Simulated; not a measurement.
**CuI (P6_3mc): scan of the energy under strain from a Python script**

What does a strain cost in CuI (P6_3mc)? A script is to give a scan of the energy under strain; the system is CuI (P6_3mc).

All numbers are computed with an electronic-structure code through its Python package. Level of theory: DFT PBEsol+D3(BJ), plane waves, PAW.

**1. Starting point**

Symmetry: P6_3mc, No. 186, hexagonal system. The conventional cell has a = 4.310 Å, b = 4.310 Å, c = 7.090 Å, α = 90.00°, β = 90.00°, γ = 120.00°. Cu (site symmetry 3m) is surrounded by 4 I at 2.62 to 2.73 Å. I (site symmetry 3m) is surrounded by 4 Cu at 2.62 to 2.73 Å.

No structure file is read: the coordinates are typed or built in the script.

**2. The script**

Input file strain_cui.py:

```python
# -*- coding: utf-8 -*-
"""A biaxial strain scan of CuI."""

import dft as az
import numpy as np

vectors0 = np.array([
    [4.31, 0.0, 0.0],
    [-2.155, 3.732569, 0.0],
    [0.0, 0.0, 7.09],
])
sites = [
    ("Cu", (1 / 3, 2 / 3, 0.0)),
    ("Cu", (2 / 3, 1 / 3, 0.5)),
    ("I", (1 / 3, 2 / 3, 0.385)),
    ("I", (2 / 3, 1 / 3, 0.885)),
]


def crystal_on(cell):
    crystal = az.Crystal(lattice=az.Lattice.of(cell))
    for symbol, position in sites:
        crystal = crystal.atom(symbol, position)
    return crystal

# clamped ions: the fractional positions stay as typed
values = np.linspace(-0.03, 0.03, 7)
energies = []
for d in values:
    strain = np.diag([d, d, 0])
    cell = vectors0 @ (np.eye(3) + strain)
    setup = crystal_on(cell).calculation()
    setup = setup.functional("PBEsol", dispersion="d3bj").occupations("fermi_dirac", width=0.02)
    setup = setup.basis(520).kpoints(6, 6, 4)
    data = setup.run(threads=1).report
    energies.append(data["free_energy_ev"] / len(sites))
    print(f"d = {d:+.4f}  F = {energies[-1]:.5f} eV/atom")
energies = np.array(energies)

for value, e in zip(values, energies):
    print(f"strain {value:7.3f}   E - Emin = {1000 * (e - energies.min()):9.3f} meV/atom")
np.savetxt("strain.csv", np.column_stack([values, energies]), fmt="%.6f", delimiter=",", header="strain,energy_eV_per_atom")
curvature = 2 * np.polyfit(values, energies, 3)[1]
volume = abs(np.linalg.det(vectors0)) / len(sites)
print(f"d2E/dd2 over the volume: {curvature / volume * 160.21766:.1f} GPa")
```

**3. What the engine is handed**

The package turns the script's settings into the engine's input (first run):

```yaml
crystal:
  lattice:
    - [4.1807, 0.0, 0.0]
    - [-2.09035, 3.62059193, 0.0]
    - [0.0, 0.0, 7.09]
  atoms:
    - { symbol: Cu, position: [0.3333333333333333, 0.6666666666666666, 0.0] }
    - { symbol: Cu, position: [0.6666666666666666, 0.3333333333333333, 0.5] }
    - { symbol: I, position: [0.3333333333333333, 0.6666666666666666, 0.385] }
    - { symbol: I, position: [0.6666666666666666, 0.3333333333333333, 0.885] }
basis:
  ecutwfc: 520.0
kpoints:
  mp_grid:
    grid: [6, 6, 4]
hamiltonian:
  xc: pbesol
  dispersion: d3bj
scf:
  occupations:
    method: fermi_dirac
    width: 0.02
```

**4. Launch**

Launch:

```
python strain_cui.py
```

What it wrote:

```text
DeckWarning: crystal.lattice misses the space group found at crystal.symmetry.tolerance 1.0e-5 in a digit that the deck types, which is why this is a warning: making the lattice exact moves one of its numbers by a whole unit of that number's last typed decimal, or more. The operation that it misses by the most changes a squared length by the fraction 2.28e-7. The run uses the lattice that is a stretch of the typed one, with no rotation, onto the one that keeps every operation to a double's rounding (on a very oblique basis the stretch itself rounds by more); the deck's lattice vector that moved farthest moved by 2.75e-7 Å. To run the lattice as typed, set crystal.symmetry.tolerance under [...]
d = -0.0300  F = -7010.96057 eV/atom
d = -0.0200  F = -7010.95321 eV/atom
d = -0.0100  F = -7010.94169 eV/atom
d = +0.0000  F = -7010.92654 eV/atom
d = +0.0100  F = -7010.90820 eV/atom
d = +0.0200  F = -7010.88710 eV/atom
d = +0.0300  F = -7010.86362 eV/atom
strain  -0.030   E - Emin =     0.000 meV/atom
strain  -0.020   E - Emin =     7.364 meV/atom
strain  -0.010   E - Emin =    18.875 meV/atom
strain   0.000   E - Emin =    34.030 meV/atom
strain   0.010   E - Emin =    52.366 meV/atom
strain   0.020   E - Emin =    73.467 meV/atom
strain   0.030   E - Emin =    96.950 meV/atom
d2E/dd2 over the volume: 180.5 GPa
```

(Warnings from the package without file and line, shortened, repeats left out.)

Run time: 68 s. Hardware: 1 thread of Arm Neoverse V2, shared host; peak memory 0.47 GiB.

strain.csv, as written:

```csv
# strain,energy_eV_per_atom
-0.030000,-7010.960570
-0.020000,-7010.953206
-0.010000,-7010.941695
0.000000,-7010.926540
0.010000,-7010.908204
0.020000,-7010.887103
0.030000,-7010.863620
```

**5. Inputs of later runs**

The engine's inputs for some of the other runs:

Run 4, against run 1:

```diff
@@ -3,2 +3,2 @@
-    - [4.1807, 0.0, 0.0]
-    - [-2.09035, 3.62059193, 0.0]
+    - [4.31, 0.0, 0.0]
+    - [-2.155, 3.732569, 0.0]
```

Run 6, against run 1:

```diff
@@ -3,2 +3,2 @@
-    - [4.1807, 0.0, 0.0]
-    - [-2.09035, 3.62059193, 0.0]
+    - [4.396199999999999, 0.0, 0.0]
+    - [-2.1980999999999997, 3.80722038, 0.0]
```

Run 7, against run 1:

```diff
@@ -3,2 +3,2 @@
-    - [4.1807, 0.0, 0.0]
-    - [-2.09035, 3.62059193, 0.0]
+    - [4.439299999999999, 0.0, 0.0]
+    - [-2.2196499999999997, 3.84454607, 0.0]
```

**6. The runs side by side**

One row for each of the 7 runs:

```
run  strain  energy from run 1 (meV/atom)  SCF cycles  CPU time (s)
  1  -0.030                          0.00           8            10
  2  -0.020                          7.36           8            10
  3  -0.010                         18.87           8            10
  4   0.000                         34.03           8           8.9
  5   0.010                         52.37           8           9.1
  6   0.020                         73.47           8           8.8
  7   0.030                         96.95           8           8.9
```

**7. Outcome**

| quantity | value |
| --- | --- |
| curvature under the strain | 180.5 GPa |
| runs compared | 7 |
| range of energy | 96.95 meV/atom |
| lowest point, strain | -0.030 |

What this shows: Against the unstrained cell the energy per atom changes by -34.03 meV at one end of the scan and +62.92 meV at the other, and its second derivative over the volume is 180.5 GPa. The minimum lies outside the range, as the cell stands under stress. What to keep in mind:
- The curvature belongs to this strain pattern and to the cell's stress; it equals a single elastic constant only for simple patterns.
- Without a Hubbard U or exact exchange, semilocal functionals often make such 3d compounds metallic or too weakly gapped.
- The ions keep their fractional positions (clamped ions).
